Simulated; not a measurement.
# Fe15Co: a trial structure relaxed, part 3 of 3

Aim: relax Fe15Co from this start, structure listed in a database for this formula (Pm-3m, No. 221), and see where it ends.

DFT PBE, scalar-relativistic, plane waves, PAW. Earlier steps stand in the parts before.

## 4. The relaxation

The input, input.yaml:

```yaml
crystal:
  lattice:
    - [5.6726558683, 0.0, 0.0]
    - [0.0, 5.6726558683, 0.0]
    - [0.0, 0.0, 5.6726558683]
  atoms:
    - { symbol: Fe, position: [0.5, 0.5, 0.5], spin: 2.53 }
    - { symbol: Fe, position: [0.5, 0.0, 0.5], spin: 2.53 }
    - { symbol: Fe, position: [0.5, 0.5, 0.0], spin: 2.53 }
    - { symbol: Fe, position: [0.0, 0.5, 0.5], spin: 2.53 }
    - { symbol: Fe, position: [0.5, 0.0, 0.0], spin: 2.53 }
    - { symbol: Fe, position: [0.0, 0.0, 0.5], spin: 2.53 }
    - { symbol: Fe, position: [0.0, 0.5, 0.0], spin: 2.53 }
    - { symbol: Fe, position: [0.2497169894, 0.2497169894, 0.2497169894], spin: 2.53 }
    - { symbol: Fe, position: [0.2497169894, 0.7502830106, 0.2497169894], spin: 2.53 }
    - { symbol: Fe, position: [0.2497169894, 0.2497169894, 0.7502830106], spin: 2.53 }
    - { symbol: Fe, position: [0.7502830106, 0.2497169894, 0.2497169894], spin: 2.53 }
    - { symbol: Fe, position: [0.7502830106, 0.7502830106, 0.2497169894], spin: 2.53 }
    - { symbol: Fe, position: [0.2497169894, 0.7502830106, 0.7502830106], spin: 2.53 }
    - { symbol: Fe, position: [0.7502830106, 0.2497169894, 0.7502830106], spin: 2.53 }
    - { symbol: Fe, position: [0.7502830106, 0.7502830106, 0.7502830106], spin: 2.53 }
    - { symbol: Co, position: [0.0, 0.0, 0.0], spin: 1.93 }
basis:
  ecutwfc: 420
kpoints:
  mp_grid: { grid: [8, 8, 8] }
hamiltonian:
  xc: pbe
scf:
  occupations: { method: gaussian, width: 0.1 }
output:
  forces: true
  stress: true
  eigenvalues: true
  populations: true
magnetization:
  spin_polarized: true
relax:
  adjacent_minimum: "off"
  f_tol: 0.01
  max_steps: 80
  cell: { stress_tol: 0.05 }
```

Launch:

```bash
> dft run input.yaml --threads 1 --pin off --max-ram 2560MiB --backend cpu --events-out ev --progress --plain --runs-dir out
```

What it wrote:

```text
Warning: RAYON_NUM_THREADS=1 ignored (pool sized by the plan → 1); use --threads N
Engine: dft, aarch64-unknown-linux-gnu
Pseudopotentials: kind: paw
Pseudopotential: Fe, paw, valence charge 16, recommended cutoff 420 eV (normal), Fe.paw
Pseudopotential: Co, paw, valence charge 17, recommended cutoff 420 eV (normal), Co.paw
Functional definition: PBE
  parameter kappa = 0.804
  parameter beta = 0.06672455060314922
  exchange = pbe_x(kappa = kappa, mu = beta*pi^2/3)
  correlation = pbe_c(beta = beta)
Crystal: 16 atoms, lattice volume = 182.541 Å³
Basis set: ecut = 420 eV, 3575 PW (Γ), exchange–correlation on 80×80×80 points (8 copies of the dense FFT grid, shifted against one another)
Bands: 179, of which v1, the nominal top of the filled ones, is band 129 counted from 1 (128 counted from 0)
Symmetry: 48 space group operations
Space group: Pm-3m (ITA 221), of the structure as read, at distance tolerance 5.7e-5 Å
Magnetic group: BNS 221.92 (UNI 1594), of the structure as read, at distance tolerance 5.7e-5 Å
k-points: 35 of 512
Non-local potential: Fe, projectors of the file, l = 0: 3, l = 1: 2, l = 2: 3, l = 3: 1
Non-local potential: Co, projectors of the file, l = 0: 3, l = 1: 2, l = 2: 3, l = 3: 1
PAW form: soft (Blöchl's): semilocal exchange-correlation on the pseudo side does not see the compensation charge
PAW one-centre angular grid: Fe, 590 points (default); XC on 64 Gauss nodes
PAW one-centre angular grid: Co, 590 points (default); XC on 64 Gauss nodes
Initial density: superposition of atomic densities (chi_scale 0.1, normalization cell)
Starting moments: Σ|m| = 39.88 μB on 16 of 16 sites
Initial wavefunctions: pseudopotential atomic-orbital guess
Functional: x = pbe(κ = 0.804, μ = 0.2195149727645171), c = pbe(β = 0.06672455060314922)
SCF iter   1: F=—  HF=-72332.421455 eV  |F-HF|=—  |Δ(HF+E_count)|=         —  Δρ=7.98e-2 (↑5.54e-2 ↓7.98e-2)  dr2=1.96e1  dr2_m=1.11e0  M=35.799 μB ∫|m|=36.410 μB  β_m=0.30  ethr=3.10e-3  ⟨swp⟩=4.7  Hψ=37662  notcnv=0  defer=316
Mixer restart at iter 1: flushing history
preconditioner: auto → Kerker (q_TF=auto, 2.888 Å⁻¹)  [metal: Δε(μ)=0.008 eV  Ē_g=7.744 eV  σ=0.100 eV  W_gap=0.05  n_scr=80 (ndim 8)  ℏωp=31.2 eV  f_vac=0.000  D(μ)=13.43/eV (n_scr^D=146)]
spin=Collinear: Kerker preconditioning applied to the charge; magnetization (m = ρ↑ − ρ↓) channel mixes plain (no charge-response kernel on spin).
SCF iter   2: F=—  HF=-72326.106861 eV  |F-HF|=—  |Δ(HF+E_count)|=    6.31e0  Δρ=4.16e-2 (↑1.37e-2 ↓4.16e-2)  dr2=2.58e0  dr2_m=8.24e-1  M=36.083 μB ∫|m|=37.018 μB  β_m=0.39  ethr=3.10e-3  ⟨swp⟩=2.5  Hψ=20106  notcnv=0  defer=1701
SCF iter   3: F=—  HF=-72329.581090 eV  |F-HF|=—  |Δ(HF+E_count)|=    3.47e0  Δρ=1.53e-2 (↑1.53e-2 ↓1.53e-2)  dr2=7.98e-2  dr2_m=3.33e-1  M=35.970 μB ∫|m|=37.370 μB  β_m=0.62  ethr=1.00e-3  ⟨swp⟩=2.0  Hψ=15987  notcnv=0  defer=1704
SCF iter   4: F=—  HF=-72333.161833 eV  |F-HF|=—  |Δ(HF+E_count)|=         —  Δρ=1.46e-2 (↑1.46e-2 ↓8.50e-3)  dr2=4.32e-1  dr2_m=7.77e-2  M=36.003 μB ∫|m|=37.785 μB  β_m=0.62  ethr=3.11e-5  ⟨swp⟩=2.4  Hψ=24147  notcnv=0  defer=1708
Mixer restart at iter 4: flushing history
SCF iter   5: F=—  HF=-72333.556628 eV  |F-HF|=—  |Δ(HF+E_count)|=   3.95e-1  Δρ=4.86e-3 (↑4.86e-3 ↓4.12e-3)  dr2=6.72e-2  dr2_m=5.39e-3  M=35.773 μB ∫|m|=37.639 μB  β_m=0.61  ethr=3.11e-5  ⟨swp⟩=2.1  Hψ=24520  notcnv=0  defer=1709
SCF iter   6: F=—  HF=-72333.584897 eV  |F-HF|=—  |Δ(HF+E_count)|=   2.83e-2  Δρ=4.47e-3 (↑4.47e-3 ↓3.98e-3)  dr2=7.85e-2  dr2_m=4.63e-3  M=35.836 μB ∫|m|=37.735 μB  β_m=0.63  ethr=2.61e-5  ⟨swp⟩=2.0  Hψ=23932  notcnv=0  defer=1713
SCF iter   7: F=—  HF=-72333.601419 eV  |F-HF|=—  |Δ(HF+E_count)|=   1.65e-2  Δρ=1.13e-3 (↑1.13e-3 ↓1.00e-3)  dr2=5.75e-3  dr2_m=5.97e-5  M=35.787 μB ∫|m|=37.733 μB  β_m=0.65  ethr=2.61e-5  ⟨swp⟩=2.0  Hψ=23373  notcnv=0  defer=1709
SCF iter   8: F=—  HF=-72333.599991 eV  |F-HF|=—  |Δ(HF+E_count)|=   1.43e-3  Δρ=1.52e-3 (↑1.52e-3 ↓6.01e-4)  dr2=2.67e-3  dr2_m=7.47e-4  M=35.723 μB ∫|m|=37.680 μB  β_m=0.77  ethr=2.24e-6  ⟨swp⟩=2.4  Hψ=19503  notcnv=0  defer=1710
SCF iter   9: F=—  HF=-72333.601387 eV  |F-HF|=—  |Δ(HF+E_count)|=   1.40e-3  Δρ=2.98e-4 (↑2.75e-4 ↓2.98e-4)  dr2=2.55e-4  dr2_m=2.95e-5  M=35.739 μB ∫|m|=37.694 μB  β_m=0.84  ethr=1.04e-6  ⟨swp⟩=2.0  Hψ=21579  notcnv=0  defer=1711
SCF iter  10: F=—  HF=-72333.601489 eV  |F-HF|=—  |Δ(HF+E_count)|=   1.01e-4  Δρ=8.63e-5 (↑8.30e-5 ↓8.63e-5)  dr2=4.00e-5  dr2_m=5.71e-7  M=35.738 μB ∫|m|=37.692 μB  β_m=0.79  ethr=9.93e-8  ⟨swp⟩=2.0  Hψ=21515  notcnv=0  defer=1711
SCF iter  11: F=—  HF=-72333.601463 eV  |F-HF|=—  |Δ(HF+E_count)|=   2.54e-5  Δρ=6.33e-5 (↑6.29e-5 ↓6.33e-5)  dr2=1.47e-5  dr2_m=1.35e-6  M=35.735 μB ∫|m|=37.690 μB  β_m=0.66  ethr=1.56e-8  ⟨swp⟩=2.0  Hψ=21556  notcnv=0  defer=1711
SCF iter  12: F=—  HF=-72333.601463 eV  |F-HF|=—  |Δ(HF+E_count)|=   1.83e-7  Δρ=5.63e-5 (↑2.38e-5 ↓5.63e-5)  dr2=7.48e-6  dr2_m=6.56e-7  M=35.735 μB ∫|m|=37.690 μB  β_m=0.83  ethr=5.71e-9  ⟨swp⟩=2.1  Hψ=15201  notcnv=0  defer=1711
SCF iter  13: F=—  HF=-72333.601464 eV  |F-HF|=—  |Δ(HF+E_count)|=   4.64e-7  Δρ=6.02e-6 (↑6.02e-6 ↓5.94e-6)  dr2=1.79e-7  dr2_m=8.94e-9  M=35.735 μB ∫|m|=37.690 μB  β_m=0.90  ethr=2.91e-9  ⟨swp⟩=2.0  Hψ=21010  notcnv=0  defer=1711
SCF iter  14: F=—  HF=-72333.601464 eV  |F-HF|=—  |Δ(HF+E_count)|=   9.26e-9  Δρ=4.75e-6 (↑4.75e-6 ↓3.72e-6)  dr2=7.76e-8  dr2_m=7.07e-9  M=35.735 μB ∫|m|=37.690 μB  β_m=0.75  ethr=6.95e-11  ⟨swp⟩=2.0  Hψ=17295  notcnv=0  defer=1711
SCF iter  15: F=—  HF=-72333.601464 eV  |F-HF|=—  |Δ(HF+E_count)|=   5.65e-9  Δρ=2.83e-6 (↑1.06e-6 ↓2.83e-6)  dr2=1.91e-8  dr2_m=2.22e-9  M=35.735 μB ∫|m|=37.690 μB  β_m=0.80  ethr=3.02e-11  ⟨swp⟩=2.0  Hψ=17305  notcnv=0  defer=1711
SCF iter  16: F=-72333.601464 eV  HF=-72333.601464 eV  |F-HF|=1.82e-8  |Δ(HF+E_count)|=   1.96e-9  Δρ=2.09e-6 (↑1.16e-6 ↓2.09e-6)  dr2=1.89e-8  dr2_m=5.62e-10  M=35.735 μB ∫|m|=37.690 μB  ethr=7.43e-12  ⟨swp⟩=7.9  Hψ=53679  notcnv=0
SCF 1 converged in 16 iterations: F = -72333.601464 eV  dr2 = 1.89e-8
relax step   1: F+E_penalty+E_count = -72333.60146351 eV  Δ(F+E_penalty+E_count) = +0.000e0 eV  max|allowed force component| = 8.117e-3 eV/Å  Δτ_max = 0.0000 Å  P = +0.271 GPa  Ω = 182.541 Å³  (16 SCF iters, dr2 threshold 1.00e-7 eV, accepted)
[... 17 lines left out ...]
relax step   2: F+E_penalty+E_count = -72333.60159780 eV  Δ(F+E_penalty+E_count) = -1.343e-4 eV  max|allowed force component| = 4.118e-3 eV/Å  Δτ_max = 0.0005 Å  P = +0.117 GPa  Ω = 182.696 Å³  energy of the carried Pulay correction = -9.915e-5 eV  (9 SCF iters, dr2 threshold 1.84e-7 eV, accepted)
[... 14 lines left out ...]
relax step   3: F+E_penalty+E_count = -72333.60157967 eV  Δ(F+E_penalty+E_count) = +1.814e-5 eV  max|allowed force component| = 1.743e-4 eV/Å  Δτ_max = 0.0005 Å  P = -0.001 GPa  Ω = 182.818 Å³  energy of the carried Pulay correction = -1.765e-4 eV  (9 SCF iters, dr2 threshold 3.45e-8 eV, accepted)
[... 13 lines left out ...]
relax step   4: F+E_penalty+E_count = -72333.60168993 eV  Δ(F+E_penalty+E_count) = -1.103e-4 eV  max|allowed force component| = 1.789e-4 eV/Å  Δτ_max = 0.0000 Å  P = +0.001 GPa  Ω = 182.818 Å³  stress off target by 5.46e-4 GPa  SCF on the basis re-selected at this cell (its energy is not comparable with the rows above)  (8 SCF iters)
basis re-selected at this cell: Δ(F+E_penalty+E_count) = -1.103e-4 eV, ΔP = +0.002 GPa vs the last step (what re-selecting the basis moved, of the pressure what is left beyond the Pulay correction that the steps carried, after the strain that the cell walked since its last selection, with what the two solves' SCF thresholds leave and, on support functions, any second-order correction that the steps lacked; it is no measure of the basis error at this ecutwfc). This SCF's stress stands 5.46e-4 GPa from its target on what of the cell is left free (relax.cell.stress_tol is 5.00e-2 GPa) and its largest allowed force component is 1.79e-4 eV/Å (relax.f_tol is 1.00e-2 eV/Å): within both
SCF converged after 8 iterations
Magnetization: 35.7842 μB (146.3921 up, 110.6079 down)
Absolute magnetization: 37.7493 μB (∫|ρ↑−ρ↓|, with the PAW one-centre terms)
Spin contamination: 0.6250 ħ² per cell (⟨S²⟩ above its minimum at these occupations)
Per-site moments (μB) at R_I (Å): [(2.3208647685579598, 1.0153220670445462), (2.285772739935373, 1.0142750429623124), (2.2857727399353744, 1.0142750429623124), (2.2857727399353727, 1.0142750429623124), (2.24863665803265, 1.0132269369320928), (2.248636658032646, 1.0132269369320928), (2.2486366580326513, 1.0132269369320928), (2.3575599687870494, 1.0121777455928296), (2.3575599687870508, 1.0121777455928294), (2.357559968787052, 1.0121777455928294), (2.357559968787049, 1.0121777455928294), (2.3575599687870525, 1.0121777455928291), (2.3575599687870494, 1.0121777455928291), (2.3575599687870503, 1.0121777455928291), (2.35755996878705, 1.0121777455928287), (1.778589412899763, 1.0121777455928287)]
Free energy (F): -72333.601690 eV
Harris-Foulkes:  -72333.601690 eV  (|F-HF|=0.00e0)
Internal energy: -72333.525718 eV  (E = F + TS)
E sigma→0 (E₀):  -72333.563704 eV
Entropy (-TS):   -0.075972 eV (-4.748 meV/atom)
Fermi energy:    18.383649 eV
--- Per-component energies (eV) ---
  E_band       = -3461.397613
  E_kinetic    = 5706.452362
  E_local      = -33990.767672  (includes V_loc(G=0)·N_el)
  E_nonlocal   = 3735.061240
  E_hartree    = 14271.019272
  E_xc         = -1926.271314
  E_vxc        = -2480.797900  (∫ρ·V_xc dr)
  E_paw        = -22011.564550  (= ΣΔE_a)
  E_vpaw       = -4973.399645  (= ΣTr[D̂ρ^β])
  E_aug_tail   = 0.015600  (compensation charges beyond the density's cutoff)
  E_ewald      = -38117.470656
  E_smearing   = -0.075972  (= −TS)
  E_closure    = 0.000000  (closes the sum)
  Σ components = -72333.601690   (vs F -72333.601690, Δ=0.00e0)
--- Forces (eV/Å), atoms counted from 1 ---
  atom   1  Fe     0.00000000     0.00000000     0.00000000
  atom   2  Fe     0.00000000    -0.00000000     0.00000000
  atom   3  Fe    -0.00000000    -0.00000000     0.00000000
  atom   4  Fe     0.00000000     0.00000000    -0.00000000
  atom   5  Fe    -0.00000000    -0.00000000     0.00000000
  atom   6  Fe     0.00000000     0.00000000     0.00000000
  atom   7  Fe    -0.00000000    -0.00000000     0.00000000
  atom   8  Fe    -0.00017892    -0.00017892    -0.00017892
  atom   9  Fe    -0.00017892     0.00017892    -0.00017892
  atom  10  Fe    -0.00017892    -0.00017892     0.00017892
  atom  11  Fe     0.00017892    -0.00017892    -0.00017892
  atom  12  Fe     0.00017892     0.00017892    -0.00017892
  atom  13  Fe    -0.00017892     0.00017892     0.00017892
  atom  14  Fe     0.00017892    -0.00017892     0.00017892
  atom  15  Fe     0.00017892     0.00017892     0.00017892
  atom  16  Co    -0.00000000    -0.00000000    -0.00000000
  max |Σ_I F_I| component: 6.94e-18 eV/Å
--- Stress (GPa, compression-positive) ---
        0.000546      -0.000000      -0.000000
       -0.000000       0.000546      -0.000000
        0.000000      -0.000000       0.000546
  P = ⅓ Tr σ = 0.0005 GPa (0.005 kbar)
--- Band table (eV; the first three rows and the last of 70) ---
  k-point 0 ↑: bands = ["-77.8391", "-69.7475", "-69.7140", "-69.7140", "-69.7140", "-69.7087", "-69.7087", "-69.7087", "-69.7038", "-69.6176", "-69.6176", "-69.6057", "-69.5985", "-69.5840", "-69.5840", "-69.5700", "-41.0895", "-41.0895", "-41.0895", "-35.9314", "-35.9314", "-35.9314", "-35.9227", "-35.9227", "-35.9227", "-35.8265", "-35.8236", "-35.8236", "-35.8236", "-35.7923", "-35.7923", "-35.7923", "-35.7778", "-35.7778", "-35.7529", "-35.7314", "-35.7314", "-35.7314", "-35.7093", "-35.7093", "-35.7093", "-35.7040", "-35.7040", "-35.6807", "-35.6807", "-35.6807", "-35.6591", "-35.6591", "-35.6591", "-35.6171", "-35.6171", "-35.6171", "-35.6154", "-35.6154", "-35.6154", "-35.5595", "-35.5595", "-35.5595", "-35.5157", "-35.5157", "-35.5157", "-35.5127", "-35.5127", "-35.5127", "9.8337", "13.3567", "13.4016", "13.4016", "13.4170", "13.4170", "13.4170", "13.5009", "13.5009", "13.6208", "13.6353", "13.6353", "13.6353", "13.6675", "13.6675", "14.9013", "14.9013", "14.9013", "14.9694", "14.9694", "14.9694", "15.0659", "15.0659", "15.0659", "15.1129", "15.1129", "15.1129", "15.3040", "15.3040", "15.3249", "15.3249", "15.3249", "15.4009", "16.0077", "16.0077", "16.0077", "16.4034", "16.4034", "16.4034", "16.4194", "16.4194", "16.4194", "16.4542", "16.4542", "16.4542", "16.5316", "16.5316", "16.5316", "17.0308", "17.0308", "17.1435", "17.1906", "17.1906", "17.1906", "17.1918", "17.1918", "17.2994", "17.2994", "17.3184", "17.3184", "17.3184", "17.3275", "17.4171", "17.4171", "17.4171", "17.4181", "17.4181", "17.4532", "17.4532", "17.5067", "17.5327", "17.5327", "18.3980", "18.3980", "18.3980", "18.4950", "18.4950", "18.5069", "18.5069", "18.5069", "18.5362", "18.6643", "18.6643", "18.6643", "18.7488", "18.7488", "18.7488", "18.7491", "18.7491", "18.7491", "18.8021", "18.8021", "18.8021", "25.4173", "25.5617", "25.5617", "25.5617", "25.5981", "25.5981", "26.8680", "26.8680", "26.8680", "26.8704", "26.8704", "26.8704", "28.0970", "28.0970", "28.0970", "28.8447", "28.9437", "33.8378", "33.8378", "35.1218", "35.1218", "35.1218"]
[... 3 lines left out ...]
--- Relaxed structure (3 steps of the walk, 3 accepted, 1 SCFs on fresh bases) ---
  F+E_penalty+E_count = -72333.60168993 eV   max|allowed force component| = 1.789e-4 eV/Å   (the final SCF, on the basis selected at the relaxed cell)
  cell:  # Å, volume = 182.8179 Å³
    - [5.67552757628172, 6.833540492780231e-35, 4.0123540508067405e-36]
    - [6.833540492780231e-35, 5.67552757628172, 2.0061770254033706e-36]
    - [4.0123540508067405e-36, 2.0061770254033706e-36, 5.67552757628172]
  atoms:
    - { symbol: Fe, position: [0.5, 0.5, 0.5] }
    - { symbol: Fe, position: [0.5, 4.778194718915787e-21, 0.5] }
    - { symbol: Fe, position: [0.5, 0.5, 2.9863716993223536e-21] }
    - { symbol: Fe, position: [1.0750938117560434e-20, 0.5, 0.5] }
    - { symbol: Fe, position: [0.5, 4.7781947189157704e-21, 2.9863716993223555e-21] }
    - { symbol: Fe, position: [1.0750938117560484e-20, 4.778194718915773e-21, 0.5] }
    - { symbol: Fe, position: [1.0750938117560484e-20, 0.5, 2.9863716993223574e-21] }
    - { symbol: Fe, position: [0.24961229078393518, 0.24961229078393518, 0.24961229078393518] }
    - { symbol: Fe, position: [0.24961229078393518, 0.750387709216065, 0.24961229078393518] }
    - { symbol: Fe, position: [0.24961229078393518, 0.24961229078393518, 0.750387709216065] }
    - { symbol: Fe, position: [0.750387709216065, 0.24961229078393518, 0.24961229078393518] }
    - { symbol: Fe, position: [0.750387709216065, 0.750387709216065, 0.24961229078393518] }
    - { symbol: Fe, position: [0.24961229078393518, 0.750387709216065, 0.750387709216065] }
    - { symbol: Fe, position: [0.750387709216065, 0.24961229078393518, 0.750387709216065] }
    - { symbol: Fe, position: [0.750387709216065, 0.750387709216065, 0.750387709216065] }
    - { symbol: Co, position: [1.0750938117560497e-20, 4.7781947189157674e-21, 2.986371699322356e-21] }
--- Löwdin populations: 16 sites ---
  site symbol       q [e]    m [muB]
     0     Fe     15.7756     2.3442
     1     Fe     15.7854     2.3143
     2     Fe     15.7854     2.3143
     3     Fe     15.7854     2.3143
     4     Fe     15.7967     2.2733
     5     Fe     15.7967     2.2733
     6     Fe     15.7967     2.2733
     7     Fe     15.7731     2.3850
     8     Fe     15.7731     2.3850
     9     Fe     15.7731     2.3850
    10     Fe     15.7731     2.3850
    11     Fe     15.7731     2.3850
    12     Fe     15.7731     2.3850
    13     Fe     15.7731     2.3850
    14     Fe     15.7731     2.3850
    15     Co     16.7104     1.7375
  spilling = 0.013942 (of n_electrons = 257.000000)
```

Run time: 20 min. Hardware: 1 thread of Arm Neoverse V2, shared host; peak memory 1.8 GiB.

The steps of the relaxation:

| step | E - E(step 1) (eV/cell) | largest force component (eV/Å) | pressure (GPa) | volume (Å³) |
| --- | --- | --- | --- | --- |
| 1 | 0.0000 | 0.0081 | 0.27 | 182.54 |
| 2 | -0.0001 | 0.0041 | 0.12 | 182.70 |
| 3 | -0.0001 | 0.0002 | 0.00 | 182.82 |
| 4 | -0.0002 | 0.0002 | 0.00 | 182.82 |

Step 1 is the start. Step 4 repeats the geometry before it on a plane-wave basis chosen anew for that cell, so its energy need not be comparable with the rows above.

|  | before | after | change |
| --- | --- | --- | --- |
| a (Å) | 5.673 | 5.676 | +0.1 % |
| b (Å) | 5.673 | 5.676 | +0.1 % |
| c (Å) | 5.673 | 5.676 | +0.1 % |
| volume (Å³/atom) | 11.41 | 11.43 | +0.2 % |
| shortest distance (Å) | 2.454 | 2.454 | 0.0 % |
| space group (0.01 Å) | Pm-3m | Pm-3m | same |

The run keeps the 48 symmetry operations of the start, so it could not have lowered the symmetry.

Per atom:

| atom | moment in the atom's sphere (μB) | Löwdin electrons |
| --- | --- | --- |
| Fe1 | 2.32 | 15.78 |
| Fe2 | 2.29 | 15.79 |
| Fe3 | 2.29 | 15.79 |
| Fe4 | 2.29 | 15.79 |
| Fe5 | 2.25 | 15.80 |
| Fe6 | 2.25 | 15.80 |
| Fe7 | 2.25 | 15.80 |
| Fe8 | 2.36 | 15.77 |
| Fe9 | 2.36 | 15.77 |
| Fe10 | 2.36 | 15.77 |
| Fe11 | 2.36 | 15.77 |
| Fe12 | 2.36 | 15.77 |
| Fe13 | 2.36 | 15.77 |
| Fe14 | 2.36 | 15.77 |
| Fe15 | 2.36 | 15.77 |
| Co16 | 1.78 | 16.71 |

The Löwdin counts miss 3.58 of the 257 electrons, which the atomic orbitals do not span, so they are no charges.

## 5. Results

This closing draws on all 3 parts. Changes of volume or cell count from the first structure of part 1.

Formation energies count from the elements, computed with the same settings in runs not shown here.

```
                          quantity                                                                      value
                              cell  a = 5.676 Å, b = 5.676 Å, c = 5.676 Å, α = 90.00°, β = 90.00°, γ = 90.00°
                       space group                                                            Pm-3m (No. 221)
                            volume                                                              11.43 Å³/atom
                   gap on the mesh                                                               none (metal)
formation energy from the elements                                                             -0.009 eV/atom
                    largest moment                                                                    2.36 μB
```

In words: The space group stayed Pm-3m, and from the first guess the volume went from 11.73 to 11.43 Å³/atom. Its formation energy is near zero.
